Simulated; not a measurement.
**TaSi2: energy landscapes**

The task, for TaSi2: get the zone-centre phonons and freeze in mode 4 at growing amplitude.

The COD entry's cell or inner coordinates are ideal or old and differ from later refinements, so a difference from it is no clean test against experiment.

Method: DFT PBE, scalar-relativistic, plane waves, PAW.

3 further runs of the same task are left out: 1 that didn't finish, 2 set aside as unsound or not needed.

### Step 1. The structure to begin with

It takes space group P6_222 (No. 180, hexagonal). Conventional cell: a = 4.806 Å, b = 4.806 Å, c = 6.597 Å, α = 90.00°, β = 90.00°, γ = 120.00°. Ta (site symmetry 222) is surrounded by 10 Si at 2.62 to 2.84 Å. Around Si (site symmetry 2) lie 5 Si at 2.57 to 2.84 Å and 5 Ta at 2.62 to 2.84 Å.

Coordinates:

```xyz
9
Lattice="4.8057 0.0000 0.0000 -2.4029 4.1619 0.0000 0.0000 0.0000 6.5973" Properties=species:S:1:pos:R:3 pbc="T T T"
Ta    2.4029    0.0000    3.2987
Ta    1.2014    2.0809    5.4978
Ta   -1.2014    2.0809    1.0996
Si    0.0000    1.3228    3.2987
Si    3.6601    0.6614    5.4978
Si    1.2573    3.5005    1.0996
Si    2.4029    2.8390    3.2987
Si   -1.2573    3.5005    5.4978
Si    1.1456    0.6614    1.0996
```

It is the result of an earlier relaxation at this level (volume 14.66 Å³/atom; gap on the mesh: none (metal)).

### Step 2. The reference cell

Reference values: F = -33615.9386 eV; pressure 0.02 GPa; largest force 0.009 eV/Å; gap on the mesh none (metal). It was computed beforehand with the settings of the runs below.

### Step 3. Zone-centre phonons by finite displacements

The input, input.yaml:

```yaml
crystal:
  lattice:
    - [4.8057072896, 0.0, 0.0]
    - [-2.4028536448, 4.161864596, 0.0]
    - [0.0, 0.0, 6.5973471102]
  atoms:
    - { symbol: Ta, position: [0.5, 0.0, 0.5] }
    - { symbol: Ta, position: [0.5, 0.5, 0.8333333333] }
    - { symbol: Ta, position: [0.0, 0.5, 0.1666666667] }
    - { symbol: Si, position: [0.158921046, 0.317842092, 0.5] }
    - { symbol: Si, position: [0.841078954, 0.158921046, 0.8333333333] }
    - { symbol: Si, position: [0.682157908, 0.841078954, 0.1666666667] }
    - { symbol: Si, position: [0.841078954, 0.682157908, 0.5] }
    - { symbol: Si, position: [0.158921046, 0.841078954, 0.8333333333] }
    - { symbol: Si, position: [0.317842092, 0.158921046, 0.1666666667] }
basis:
  ecutwfc: 420
kpoints:
  mp_grid: { grid: [12, 12, 6] }
hamiltonian:
  xc: pbe
scf:
  occupations: { method: gaussian, width: 0.15 }
output:
  eigenvalues: true
phonons:
  method: fd
  supercell: [1, 1, 1]
  amplitude: 0.02
  eigenvectors: true
  dielectric: false
```

Launch:

```bash
> dft run input.yaml --threads 2 --pin off --max-ram 5120MiB --backend cpu --events-out ev --progress --plain --runs-dir out
```

Standard output, cut to the lines that bear on the results:

```text
Warning: RAYON_NUM_THREADS=2 ignored (pool sized by the plan → 2); use --threads N
[...]
Pseudopotentials: kind: paw
Pseudopotential: Ta, paw, valence charge 13, recommended cutoff 420 eV (normal), Ta.paw
Pseudopotential: Si, paw, valence charge 4, recommended cutoff 420 eV (normal), Si.paw
Functional definition: PBE
[...]
Crystal: 9 atoms, lattice volume = 131.952 Å³
Basis set: ecut = 420 eV, 2543 PW (Γ), exchange–correlation on 72×72×90 points (8 copies of the dense FFT grid, shifted against one another)
Bands: 41, of which v1, the nominal top of the filled ones, is band 32 counted from 1 (31 counted from 0)
Symmetry: 12 space group operations
k-points: 76 of 864 (time reversal used)
[...]
  symmetry images taken by strict's conditions (phonons.symmetry_images: auto; settled by no image being taken that strict refuses)
  ASR residual: 4.387e-3 → 0.000e0 eV/Å²; symmetrization residual: 1.100e-3 eV/Å²
  largest component of a force at the reference: 9.1e-3 eV/Å
  ASR residual per site (eV/Å²): 4.39e-3 3.05e-3 3.05e-3 1.39e-3 1.39e-3 1.39e-3 1.39e-3 1.39e-3 1.39e-3
  Γ frequencies (cm⁻¹): 0.00 0.00 0.00 105.50 144.98 144.98 148.94 148.94 161.69 221.58 221.58 224.84 245.65 257.44 257.44 288.74 288.74 291.48 333.88 333.88 354.73 354.79 354.79 364.65 364.89 400.20 400.20
  density of states and harmonic sums: on the 15×15×10 q-mesh, interpolated from the force constants of a 1×1×1 supercell (no non-analytic term)
  largest difference from the sums on the solved wave vectors: F 5.61e-1 eV, S 8.19e-4 and C_V 2.58e-4 eV/K
[...]
```

Run time: 11 min. Hardware: 2 threads of Intel Xeon at 2.50GHz (Skylake/Cascade Lake), shared host; peak memory 1.8 GiB.

Wavenumbers in cm⁻¹, from the file of eigenvectors (i: imaginary; no LO–TO term): 1: 0, 2: 0, 3: 0, 4: 106, 5: 145, 6: 145, 7: 149, 8: 149, 9: 162, 10: 222, 11: 222, 12: 225, 13: 246, 14: 257, 15: 257, 16: 289, 17: 289, 18: 291, 19: 334, 20: 334, 21: 355, 22: 355, 23: 355, 24: 365, 25: 365, 26: 400, 27: 400. Three modes near zero are the rigid translations.

### Step 4. The scan: a frozen normal mode

Mode 4 of the phonon run on this cell, counted from the lowest, is frozen in: each atom moves by x times its row below, so x is the largest displacement.

```
atom      ux      uy     uz
 Ta1   0.000   1.000  0.000
 Ta2   0.866  -0.500  0.000
 Ta3  -0.866  -0.500  0.000
 Si4   0.000   0.728  0.000
 Si5   0.631  -0.364  0.000
 Si6  -0.631  -0.364  0.000
 Si7   0.000   0.728  0.000
 Si8   0.631  -0.364  0.000
 Si9  -0.631  -0.364  0.000
```

### Step 5. x = -0.200 Å

The input, input.yaml:

```yaml
crystal:
  lattice:
    - [4.8057072896, 0.0, 0.0]
    - [-2.4028536448, 4.161864596, 0.0]
    - [0.0, 0.0, 6.5973471102]
  atoms:
    - { symbol: Ta, position: [0.4759723082, -0.0480553837, 0.5] }
    - { symbol: Ta, position: [0.4759723082, 0.5240276918, 0.8333333333] }
    - { symbol: Ta, position: [0.0480553837, 0.5240276918, 0.1666666667] }
    - { symbol: Si, position: [0.1414266519, 0.2828533039, 0.5] }
    - { symbol: Si, position: [0.8235845599, 0.1764154401, 0.8333333333] }
    - { symbol: Si, position: [0.7171466961, 0.8585733481, 0.1666666667] }
    - { symbol: Si, position: [0.8235845599, 0.6471691199, 0.5] }
    - { symbol: Si, position: [0.1414266519, 0.8585733481, 0.8333333333] }
    - { symbol: Si, position: [0.3528308801, 0.1764154401, 0.1666666667] }
basis:
  ecutwfc: 420
kpoints:
  mp_grid: { grid: [12, 12, 6] }
hamiltonian:
  xc: pbe
scf:
  occupations: { method: gaussian, width: 0.15 }
output:
  forces: true
  stress: true
  eigenvalues: true
```

Launch:

```bash
> dft run input.yaml --threads 2 --pin off --max-ram 5120MiB --backend cpu --events-out ev --progress --plain --runs-dir out
```

Standard output, cut to the lines that bear on the results:

```text
Warning: RAYON_NUM_THREADS=2 ignored (pool sized by the plan → 2); use --threads N
[...]
Pseudopotentials: kind: paw
Pseudopotential: Ta, paw, valence charge 13, recommended cutoff 420 eV (normal), Ta.paw
Pseudopotential: Si, paw, valence charge 4, recommended cutoff 420 eV (normal), Si.paw
Functional definition: PBE
[...]
Crystal: 9 atoms, lattice volume = 131.952 Å³
[...]
  atom   5  Si     0.05167283    -0.02983332    -0.00000000
  atom   6  Si    -0.24748015    -0.14288273     0.00000000
  atom   7  Si     0.00000000     0.05966665    -0.00000000
  atom   8  Si     0.24748015    -0.14288273     0.00000000
[...]
--- Stress (GPa, compression-positive) ---
        0.650332      -0.000000      -0.000000
       -0.000000       0.650332      -0.000000
       -0.000000      -0.000000       1.204762
  P = ⅓ Tr σ = 0.8351 GPa (8.351 kbar)
--- Band table (eV; the first three rows and the last of 100) ---
[...]
```

It took 39 s on 2 threads of Intel Xeon at 2.50GHz (Skylake/Cascade Lake), shared host; peak memory 0.67 GiB.

### Step 6. Point x = 0.150 Å

The input, input.yaml:

```yaml
crystal:
  lattice:
    - [4.8057072896, 0.0, 0.0]
    - [-2.4028536448, 4.161864596, 0.0]
    - [0.0, 0.0, 6.5973471102]
  atoms:
    - { symbol: Ta, position: [0.5180207689, 0.0360415378, 0.5] }
    - { symbol: Ta, position: [0.5180207689, 0.4819792311, 0.8333333333] }
    - { symbol: Ta, position: [-0.0360415378, 0.4819792311, 0.1666666667] }
    - { symbol: Si, position: [0.1720418416, 0.3440836831, 0.5] }
    - { symbol: Si, position: [0.8541997496, 0.1458002504, 0.8333333333] }
    - { symbol: Si, position: [0.6559163169, 0.8279581584, 0.1666666667] }
    - { symbol: Si, position: [0.8541997496, 0.7083994991, 0.5] }
    - { symbol: Si, position: [0.1720418416, 0.8279581584, 0.8333333333] }
    - { symbol: Si, position: [0.2916005009, 0.1458002504, 0.1666666667] }
basis:
  ecutwfc: 420
kpoints:
  mp_grid: { grid: [12, 12, 6] }
hamiltonian:
  xc: pbe
scf:
  occupations: { method: gaussian, width: 0.15 }
output:
  forces: true
  stress: true
  eigenvalues: true
```

Launch:

```bash
> dft run input.yaml --threads 2 --pin off --max-ram 5120MiB --backend cpu --events-out ev --progress --plain --runs-dir out
```

Standard output, cut to the lines that bear on the results:

```text
Warning: RAYON_NUM_THREADS=2 ignored (pool sized by the plan → 2); use --threads N
[...]
Pseudopotentials: kind: paw
Pseudopotential: Ta, paw, valence charge 13, recommended cutoff 420 eV (normal), Ta.paw
Pseudopotential: Si, paw, valence charge 4, recommended cutoff 420 eV (normal), Si.paw
Functional definition: PBE
[...]
Crystal: 9 atoms, lattice volume = 131.952 Å³
[...]
  atom   5  Si    -0.17263017     0.09966807    -0.00000000
  atom   6  Si     0.05212868     0.03009651     0.00000000
  atom   7  Si     0.00000000    -0.19933615    -0.00000000
  atom   8  Si    -0.05212868     0.03009651     0.00000000
[...]
--- Stress (GPa, compression-positive) ---
        0.412965      -0.000000       0.000000
       -0.000000       0.412965      -0.000000
        0.000000      -0.000000       0.567588
  P = ⅓ Tr σ = 0.4645 GPa (4.645 kbar)
--- Band table (eV; the first three rows and the last of 100) ---
[...]
```

Run time: 38 s. Hardware: 2 threads of Intel Xeon at 2.50GHz (Skylake/Cascade Lake), shared host; peak memory 0.67 GiB.

### Step 7. Variant: symmetry.detect false, occupations.method cold, occupations.width 0.05

input.yaml: that of step 6 with these lines changed.

```diff
@@ -15,2 +15,3 @@
     - { symbol: Si, position: [0.2916005009, 0.1458002504, 0.1666666667] }
+  symmetry: { detect: false }
 basis:
@@ -22,6 +23,6 @@
 scf:
-  occupations: { method: gaussian, width: 0.15 }
+  occupations: { method: cold, width: 0.05 }
 output:
   forces: true
+  eigenvalues: true
   stress: true
-  eigenvalues: true
```

Launch:

```bash
> dft run input.yaml --threads 2 --pin off --max-ram 5120MiB --backend cpu --events-out ev --progress --plain --runs-dir out
```

Standard output:

```text
Warning: RAYON_NUM_THREADS=2 ignored (pool sized by the plan → 2); use --threads N
Engine: dft, x86_64-unknown-linux-gnu
Pseudopotentials: kind: paw
Pseudopotential: Ta, paw, valence charge 13, recommended cutoff 420 eV (normal), Ta.paw
Pseudopotential: Si, paw, valence charge 4, recommended cutoff 420 eV (normal), Si.paw
Functional definition: PBE
  parameter kappa = 0.804
  parameter beta = 0.06672455060314922
  exchange = pbe_x(kappa = kappa, mu = beta*pi^2/3)
  correlation = pbe_c(beta = beta)
Crystal: 9 atoms, lattice volume = 131.952 Å³
Basis set: ecut = 420 eV, 2543 PW (Γ), exchange–correlation on 72×72×90 points (8 copies of the dense FFT grid, shifted against one another)
Bands: 41, of which v1, the nominal top of the filled ones, is band 32 counted from 1 (31 counted from 0)
Symmetry: 1 space group operations
k-points: 436 of 864 (time reversal used)
Non-local potential: Ta, projectors of the file, l = 0: 3, l = 1: 2, l = 2: 2, l = 3: 1
Non-local potential: Si, projectors of the file, l = 0: 2, l = 1: 2, l = 2: 2
PAW form: soft (Blöchl's): semilocal exchange-correlation on the pseudo side does not see the compensation charge
PAW one-centre angular grid: Ta, 590 points (default); XC on 64 Gauss nodes
PAW one-centre angular grid: Si, 110 points (default); XC on 64 Gauss nodes
Initial density: superposition of atomic densities (neutral atoms: chi_scale 0, normalization atom), corrected by the library's trained network
Initial wavefunctions: pseudopotential atomic-orbital guess
Functional: x = pbe(κ = 0.804, μ = 0.2195149727645171), c = pbe(β = 0.06672455060314922)
SCF iter   1: F=—  HF=-33615.621207 eV  |F-HF|=—  |Δ(HF+E_count)|=         —  Δρ=4.21e-3  dr2=1.58e-2  ethr=1.77e-3  ⟨swp⟩=6.9  Hψ=84337  notcnv=0  defer=80
preconditioner: auto → Kerker (q_TF=auto, 2.412 Å⁻¹)  [metal: Δε(μ)=0.010 eV  Ē_g=7.231 eV  σ=0.050 eV  W_gap=0.14  n_scr=22 (ndim 8)  ℏωp=20.2 eV  f_vac=0.000  D(μ)=4.59/eV (n_scr^D=34)]
SCF iter   2: F=—  HF=-33615.621078 eV  |F-HF|=—  |Δ(HF+E_count)|=   1.29e-4  S|Δr|=    0.00e0  Δρ=2.32e-3  dr2=4.17e-3  ethr=2.51e-5  ⟨swp⟩=2.5  Hψ=29463  notcnv=0  defer=267
SCF iter   3: F=—  HF=-33615.621452 eV  |F-HF|=—  |Δ(HF+E_count)|=   3.74e-4  S|Δr|=    0.00e0  Δρ=4.48e-4  dr2=2.58e-4  ethr=6.62e-6  ⟨swp⟩=2.6  Hψ=30390  notcnv=0  defer=267
SCF iter   4: F=—  HF=-33615.621425 eV  |F-HF|=—  |Δ(HF+E_count)|=   2.75e-5  S|Δr|=    0.00e0  Δρ=9.92e-5  dr2=1.32e-5  ethr=4.09e-7  ⟨swp⟩=2.2  Hψ=21589  notcnv=0  defer=267
SCF iter   5: F=—  HF=-33615.621391 eV  |F-HF|=—  |Δ(HF+E_count)|=   3.40e-5  S|Δr|=    0.00e0  Δρ=1.63e-5  dr2=3.26e-7  ethr=2.10e-8  ⟨swp⟩=2.1  Hψ=23966  notcnv=0  defer=267
SCF iter   6: F=-33615.621391 eV  HF=-33615.621391 eV  |F-HF|=6.30e-9  |Δ(HF+E_count)|=   1.12e-8  S|Δr|=    0.00e0  Δρ=2.78e-6  dr2=1.30e-8  ethr=1.59e-10  ⟨swp⟩=10.0  Hψ=75821  notcnv=0
SCF 1 converged in 6 iterations: F = -33615.621391 eV  dr2 = 1.30e-8
SCF converged after 6 iterations
Stability not checked: this state was not tested for a lower state beside it, because cold or Methfessel-Paxton smearing, or corrected tetrahedra, fill the levels in a way that the test cannot read (fill_not_monotonic; see scf.lower_state_search)
Free energy (F): -33615.621391 eV
Harris-Foulkes:  -33615.621391 eV  (|F-HF|=6.30e-9)
Internal energy: -33615.620831 eV  (E = F + TS)
E sigma→0 (E₀):  -33615.621204 eV
Entropy (-TS):   -0.000559 eV (-0.062 meV/atom)
Fermi energy:    15.050764 eV
--- Per-component energies (eV) ---
  E_band       = -268.551810
  E_kinetic    = 1359.215771
  E_local      = -2372.998204  (includes V_loc(G=0)·N_el)
  E_nonlocal   = 195.636837
  E_hartree    = 906.346669
  E_xc         = -997.226917
  E_vxc        = -907.235255  (∫ρ·V_xc dr)
  E_paw        = -28267.202209  (= ΣΔE_a)
  E_vpaw       = -355.866282  (= ΣTr[D̂ρ^β])
  E_aug_tail   = 0.000487  (compensation charges beyond the density's cutoff)
  E_ewald      = -4439.393266
  E_smearing   = -0.000559  (= −TS)
  E_closure    = -0.000000  (closes the sum)
  Σ components = -33615.621391   (vs F -33615.621391, Δ=0.00e0)
--- Forces (eV/Å), atoms counted from 1 ---
  atom   1  Ta     0.00000143    -1.15449589    -0.00001445
  atom   2  Ta    -0.99981870     0.57724704     0.00001140
  atom   3  Ta     0.99983497     0.57725474     0.00000311
  atom   4  Si    -0.00001144    -0.06901119    -0.00001881
  atom   5  Si    -0.16363153     0.09448028     0.00001451
  atom   6  Si     0.05976276     0.03450688     0.00000416
  atom   7  Si     0.00000841    -0.18894891    -0.00001858
  atom   8  Si    -0.05977034     0.03449806     0.00001460
  atom   9  Si     0.16363448     0.09447233     0.00000407
  max |Σ_I F_I| component: 1.00e-5 eV/Å
--- Stress (GPa, compression-positive) ---
        0.446704       0.000027       0.000005
        0.000027       0.446687      -0.000015
        0.000005      -0.000015       0.394008
  P = ⅓ Tr σ = 0.4291 GPa (4.291 kbar)
--- Band table (eV; the first three rows and the last of 436) ---
  k-point 0: bands = ["-52.7055", "-52.6866", "-52.6866", "-19.4095", "-19.4095", "-19.3848", "-19.3137", "-19.3136", "-19.2702", "-19.1938", "-19.1937", "-19.1431", "1.6891", "4.9750", "4.9750", "8.4987", "8.9859", "8.9859", "9.2211", "9.2211", "10.1837", "11.1838", "11.1838", "11.4084", "12.4316", "12.4316", "12.5512", "12.5512", "12.7282", "12.9201", "12.9201", "13.3892", "15.8364", "17.6674", "17.6674", "17.7522", "18.3351", "18.6103", "18.6103", "19.0946", "19.0946"]
  k-point 1: bands = ["-52.7047", "-52.6907", "-52.6833", "-19.4295", "-19.3882", "-19.3822", "-19.3201", "-19.3072", "-19.2730", "-19.1984", "-19.1851", "-19.1482", "1.7965", "4.1024", "5.8509", "8.5897", "8.7115", "9.1113", "9.3242", "9.5510", "10.1447", "10.3641", "10.9324", "11.1535", "12.3438", "12.5527", "12.6884", "12.7076", "12.8871", "13.0629", "13.3676", "13.4353", "16.1799", "17.0665", "17.5531", "17.9648", "18.3730", "18.5947", "18.6238", "18.9529", "19.0069"]
  k-point 2: bands = ["-52.7025", "-52.6950", "-52.6811", "-19.4433", "-19.3758", "-19.3731", "-19.3248", "-19.3007", "-19.2809", "-19.1937", "-19.1778", "-19.1621", "2.1135", "3.3004", "6.6431", "8.5354", "8.8503", "9.2238", "9.2383", "9.6118", "10.0148", "10.3154", "10.3427", "10.6393", "12.3132", "12.5054", "12.5773", "12.8092", "13.0339", "13.0767", "13.2876", "14.8274", "16.7598", "17.1881", "17.3237", "17.7498", "18.1154", "18.3517", "18.6661", "18.7966", "18.9932"]
  k-point 435: bands = ["-52.6991", "-52.6964", "-52.6830", "-19.4424", "-19.4172", "-19.3915", "-19.3263", "-19.2777", "-19.2724", "-19.2104", "-19.1647", "-19.1513", "4.2287", "4.3119", "4.9320", "5.5078", "7.3067", "8.4656", "9.4058", "9.6167", "10.1796", "10.7841", "11.2629", "12.1484", "12.6145", "12.6871", "12.8740", "13.0711", "13.1209", "13.3153", "14.0943", "15.0255", "16.5281", "16.8421", "17.1940", "17.2559", "17.5227", "17.6040", "18.1309", "18.2273", "18.8058"]
```

Wall time 2.7 min (2 threads of Intel Xeon at 2.50GHz (Skylake/Cascade Lake), shared host); peak memory 1.7 GiB.

| run | ending | energy change | pressure (GPa) | gap (eV) | force (eV/Å) | cycles | time |
| --- | --- | --- | --- | --- | --- | --- | --- |
| step 6 | converged | 0 | 0.5 | 0.00 | 1.15 | 6 | 38 s |
| variant | converged | +0.2 meV/atom (σ→0) | 0.4 | 0.00 | 1.15 | 6 | 2.7 min |

Changing the use of symmetry and smearing leaves the energy as it was (+0.2 meV/atom). Cost: 2.7 min against 38 s.

### Step 8. At x = -0.100 Å

The input, input.yaml:

```yaml
crystal:
  lattice:
    - [4.8057072896, 0.0, 0.0]
    - [-2.4028536448, 4.161864596, 0.0]
    - [0.0, 0.0, 6.5973471102]
  atoms:
    - { symbol: Ta, position: [0.4879861541, -0.0240276918, 0.5] }
    - { symbol: Ta, position: [0.4879861541, 0.5120138459, 0.8333333333] }
    - { symbol: Ta, position: [0.0240276918, 0.5120138459, 0.1666666667] }
    - { symbol: Si, position: [0.150173849, 0.3003476979, 0.5] }
    - { symbol: Si, position: [0.832331757, 0.167668243, 0.8333333333] }
    - { symbol: Si, position: [0.6996523021, 0.849826151, 0.1666666667] }
    - { symbol: Si, position: [0.832331757, 0.6646635139, 0.5] }
    - { symbol: Si, position: [0.150173849, 0.849826151, 0.8333333333] }
    - { symbol: Si, position: [0.3353364861, 0.167668243, 0.1666666667] }
basis:
  ecutwfc: 420
kpoints:
  mp_grid: { grid: [12, 12, 6] }
hamiltonian:
  xc: pbe
scf:
  occupations: { method: gaussian, width: 0.15 }
output:
  forces: true
  stress: true
  eigenvalues: true
```

Launch:

```bash
> dft run input.yaml --threads 2 --pin off --max-ram 5120MiB --backend cpu --events-out ev --progress --plain --runs-dir out
```

Standard output, cut to the lines that bear on the results:

```text
[...]
SCF converged after 6 iterations
Free energy (F): -33615.808374 eV
[...]
E sigma→0 (E₀):  -33615.788417 eV
Entropy (-TS):   -0.039915 eV (-4.435 meV/atom)
Fermi energy:    15.010908 eV
[...]
--- Forces (eV/Å), atoms counted from 1 ---
  atom   1  Ta     0.00000000     0.74895677     0.00000000
  atom   2  Ta     0.64861559    -0.37447839    -0.00000000
  atom   3  Ta    -0.64861559    -0.37447839     0.00000000
[...]
  atom   5  Si     0.04349595    -0.02511240    -0.00000000
  atom   6  Si    -0.10501579    -0.06063089     0.00000000
  atom   7  Si     0.00000000     0.05022480    -0.00000000
  atom   8  Si     0.10501579    -0.06063089     0.00000000
[...]
--- Stress (GPa, compression-positive) ---
        0.205694      -0.000000      -0.000000
       -0.000000       0.205694      -0.000000
       -0.000000      -0.000000       0.221796
  P = ⅓ Tr σ = 0.2111 GPa (2.111 kbar)
--- Band table (eV; the first three rows and the last of 100) ---
[...]
```

Wall time 39 s (2 threads of Intel Xeon at 2.50GHz (Skylake/Cascade Lake), shared host); peak memory 0.67 GiB.

(Continued in part 2 of 3.)
